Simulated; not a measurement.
# SnH2MeBr (CH₅BrSn): reading failed and doubtful runs

Aim: try 3 inputs for SnH2MeBr (CH₅BrSn) as typed, read how each ends, and find what has to change.

Computed with an electronic-structure code, Gaussian basis. Level: the settings change from run to run.

3 further runs of the same task are left out: 3 set aside as unsound or not needed. Runs told in other sessions of the task aren't counted.

**1. The relaxed structure**

The structure was relaxed beforehand with PBE-D4/def2-SVP. Sn takes a core potential in def2 sets; no spin-orbit term is included.

8 atoms, charge 0, spin multiplicity 1.

Atoms are counted from 1 here; the program's logs count them from 0.

Bond lengths: Sn1–H2 1.729 Å, Sn1–H3 1.729 Å, Sn1–C4 2.161 Å, Sn1–Br8 2.531 Å, C4–H5 1.107 Å, C4–H6 1.106 Å, C4–H7 1.106 Å. Angles: H2–Sn1–H3 111.6°, H2–Sn1–C4 113.1°, H2–Sn1–Br8 106.0°, H3–Sn1–C4 113.1°, H3–Sn1–Br8 106.0°, C4–Sn1–Br8 106.4°, Sn1–C4–H5 109.6°, Sn1–C4–H6 109.1°, Sn1–C4–H7 109.2°, H5–C4–H6 109.7°, H5–C4–H7 109.7°, H6–C4–H7 109.5°.

**2. Try 1**

Contents of in.yaml:

```yaml
crystal:
  periodic: [false, false, false]
  atoms:
    - {symbol: Sn, position_ang: [0.556578, -0.684085, 0.398936]}
    - {symbol: H, position_ang: [0.515528, -0.793271, 2.123732]}
    - {symbol: H, position_ang: [2.170260, -0.809689, -0.208272]}
    - {symbol: C, position_ang: [-0.505793, 1.034899, -0.365902]}
    - {symbol: H, position_ang: [-0.040758, 1.962176, 0.021773]}
    - {symbol: H, position_ang: [-1.561286, 0.983188, -0.039657]}
    - {symbol: H, position_ang: [-0.460369, 1.029273, -1.470915]}
    - {symbol: Br, position_ang: [-0.674160, -2.722482, -0.459694]}
basis:
  gaussian: {orbitals: def2-SVP, fitting: {mean_field: cc-pVTZ-jkfit}, final_grid: {core_spheres: 8, valence_spheres: 7, degree: 23}}
hamiltonian: {xc: {name: wB97X-V}, pseudopotentials: {relativity: scalar}}
scf: {omitted_lower_state_checks: [starts]}
output: {forces: true}
```

The run is started by

```
$ dft run in.yaml --threads 4 --pin off --events-out ev --progress --plain --max-ram 3916MiB
```

What it wrote:

```text
Functional definition: wB97X-V
  name "wB97X-V"
  cite "Mardirossian & Head-Gordon, Phys. Chem. Chem. Phys. 16, 9904 (2014) doi:10.1039/C3CP54374A"
  cite "Becke, J. Chem. Phys. 107, 8554 (1997) doi:10.1063/1.475007"
  cite "Vydrov & Van Voorhis, J. Chem. Phys. 133, 244103 (2010) doi:10.1063/1.3521275"
  parameter omega = 0.3/bohr
  parameter cx = 0.167
  parameter cx1 = 0.603
  parameter cx2 = 1.194
  parameter css0 = 0.556
  parameter css1 = -0.257
  parameter cos0 = 1.219
  parameter cos1 = -1.850
  parameter b = 6.0
  parameter c = 0.01
  exchange = spin_sum(e_x_unif_sr(omega)*poly(b97_u_x, 1 - cx, cx1, cx2)) + cx*exact_x_sr(omega) + exact_x_lr(omega)
  correlation = spin_sum(e_c_pw_same_spin*poly(b97_u_same, css0, css1))
      + integral(e_c_pw_opposite_spin*poly(b97_u_opposite, cos0, cos1)) + vv10(b, c)
these checks for a lower state are left out or cut short: starts
Error: <dir> the basis set cc-pVTZ-JKFIT has no functions for Sn
```

Run time: 0.1 s. Hardware: 4 threads of Arm Neoverse V1, shared host.

Diagnosis: The program refused the input. The fitting set named has no entry for an element of this molecule. Cure: leave the fitting key out, or name a set that covers all elements and suits the basis.

**3. Try 2**

Contents of in.yaml:

```yaml
crystal:
  periodic: [false, false, false]
  atoms:
    - {symbol: Sn, position_ang: [0.556578, -0.684085, 0.398936]}
    - {symbol: H, position_ang: [0.515528, -0.793271, 2.123732]}
    - {symbol: H, position_ang: [2.170260, -0.809689, -0.208272]}
    - {symbol: C, position_ang: [-0.505793, 1.034899, -0.365902]}
    - {symbol: H, position_ang: [-0.040758, 1.962176, 0.021773]}
    - {symbol: H, position_ang: [-1.561286, 0.983188, -0.039657]}
    - {symbol: D, position_ang: [-0.460369, 1.029273, -1.470915]}
    - {symbol: Br, position_ang: [-0.674160, -2.722482, -0.459694]}
basis:
  gaussian: {orbitals: def2-mTZVP}
total_charge: -1
magnetization: {spin_polarized: true, initial_magnetization: 1}
hamiltonian: {xc: {name: r2SCAN}}
scf: {omitted_lower_state_checks: [starts]}
output: {forces: true}
```

The command is unchanged.

What it wrote:

```text
Error: YAML parse error: error: line 10 column 16: `D` is not an element symbol (H … Og, case-exact)
  --> <input>:10:16
   |
 8 |     - {symbol: H, position_ang: [-0.040758, 1.962176, 0.021773]}
 9 |     - {symbol: H, position_ang: [-1.561286, 0.983188, -0.039657]}
10 |     - {symbol: D, position_ang: [-0.460369, 1.029273, -1.470915]}
   |                ^ `D` is not an element symbol (H … Og, case-exact)
11 |     - {symbol: Br, position_ang: [-0.674160, -2.722482, -0.459694]}
12 | basis:
   |
```

Run time: 0.05 s. Hardware: 4 threads of Arm Neoverse V1, shared host.

What is wrong: The program refused the input. An element symbol is wrong. It also asks for charge -1 and multiplicity 2, another species or state than the molecule above. Cure: correct the symbol, and set charge and spin to those of the species named.

**4. Try 3**

Contents of in.yaml:

```yaml
crystal:
  periodic: [false, false, false]
  atoms:
    - {symbol: Sn, position_ang: [0.556578, -0.684085, 0.398936]}
    - {symbol: H, position_ang: [0.515528, -0.793271, 2.123732]}
    - {symbol: H, position_ang: [2.170260, -0.809689, -0.208272]}
    - {symbol: C, position_ang: [-0.505793, 1.034899, -0.365902]}
    - {symbol: H, position_ang: [-0.040758, 1.962176, 0.021773]}
    - {symbol: H, position_ang: [-1.561286, 0.983188, -0.039657]}
    - {symbol: H, position_ang: [-0.460369, 1.029273, -1.470915]}
    - {symbol: Br, position_ang: [-0.674160, -2.722482, -0.459694]}
basis:
  gaussian: {orbitals: def2-TZVP}
total_charge: 1
magnetization: {spin_polarized: true, initial_magnetization: 1}
hamiltonian: {xc: {name: M06-2X}}
scf: {omitted_lower_state_checks: [starts]}
output: {forces: true}
```

Same command.

What it wrote:

```text
Error: YAML parse error: error: line 16 column 19: hamiltonian.xc: no functional is named "M06-2X"; the names, which are not case-sensitive, are SVWN5, SPW92, PBE, PBE0, PBEsol, revPBE, revPBE0, RPBE, rPW86-PBE, HSE06, wPBEh, LC-wPBE, HISS, HF, BLYP, B3LYP, B3LYP5, BHLYP, CAM-B3LYP, r2SCAN, r2SCANh, r2SCAN0, r2SCAN50, B97, wB97, wB97X, wB97X-V, B97M-V, wB97M-V, B2PLYP, B2GP-PLYP, PBE0-DH, PBE-QIDH
  --> <input>:16:19
   |
14 | total_charge: 1
15 | magnetization: {spin_polarized: true, initial_magnetization: 1}
16 | hamiltonian: {xc: {name: M06-2X}}
   |                   ^ hamiltonian.xc: no functional is named "M06-2X"; the names, which are not case-sensitive, are SVWN5, SPW92, PBE, PBE0, PBEsol, revPBE, revPBE0, RPBE, rPW86-PBE, HSE06, wPBEh, LC-wPBE, HISS, HF, BLYP, B3LYP, B3LYP5, BHLYP, CAM-B3LYP, r2SCAN, r2SCANh, r2SCAN0, r2SCAN50, B97, wB97, wB97X, wB97X-V, B97M-V, wB97M-V, B2PLYP, B2GP-PLYP, PBE0-DH, PBE-QIDH
17 | scf: {omitted_lower_state_checks: [starts]}
18 | output: {forces: true}
   |
```

Run time: 0.05 s. Hardware: 4 threads of Arm Neoverse V1, shared host.

Diagnosis: Refused before any calculation. The method's name isn't one that the program takes here. It also asks for charge 1 and multiplicity 2, another species or state than the molecule above. Cure: name a functional that the program knows, and set charge and spin to those of the species named.

**5. Summary**

```tsv
try	level	ended	cause	time
1	wB97X-V/def2-SVP	refused	the fitting set named has no entry for an element of this molecule	0.1 s
2	r2SCAN/def2-mTZVP	refused	an element symbol is wrong	0.05 s
3	M06-2X/def2-TZVP	refused	the method's name isn't one that the program takes here	0.05 s
```

**Reading.** 3 refused. A refusal costs next to no computing time.
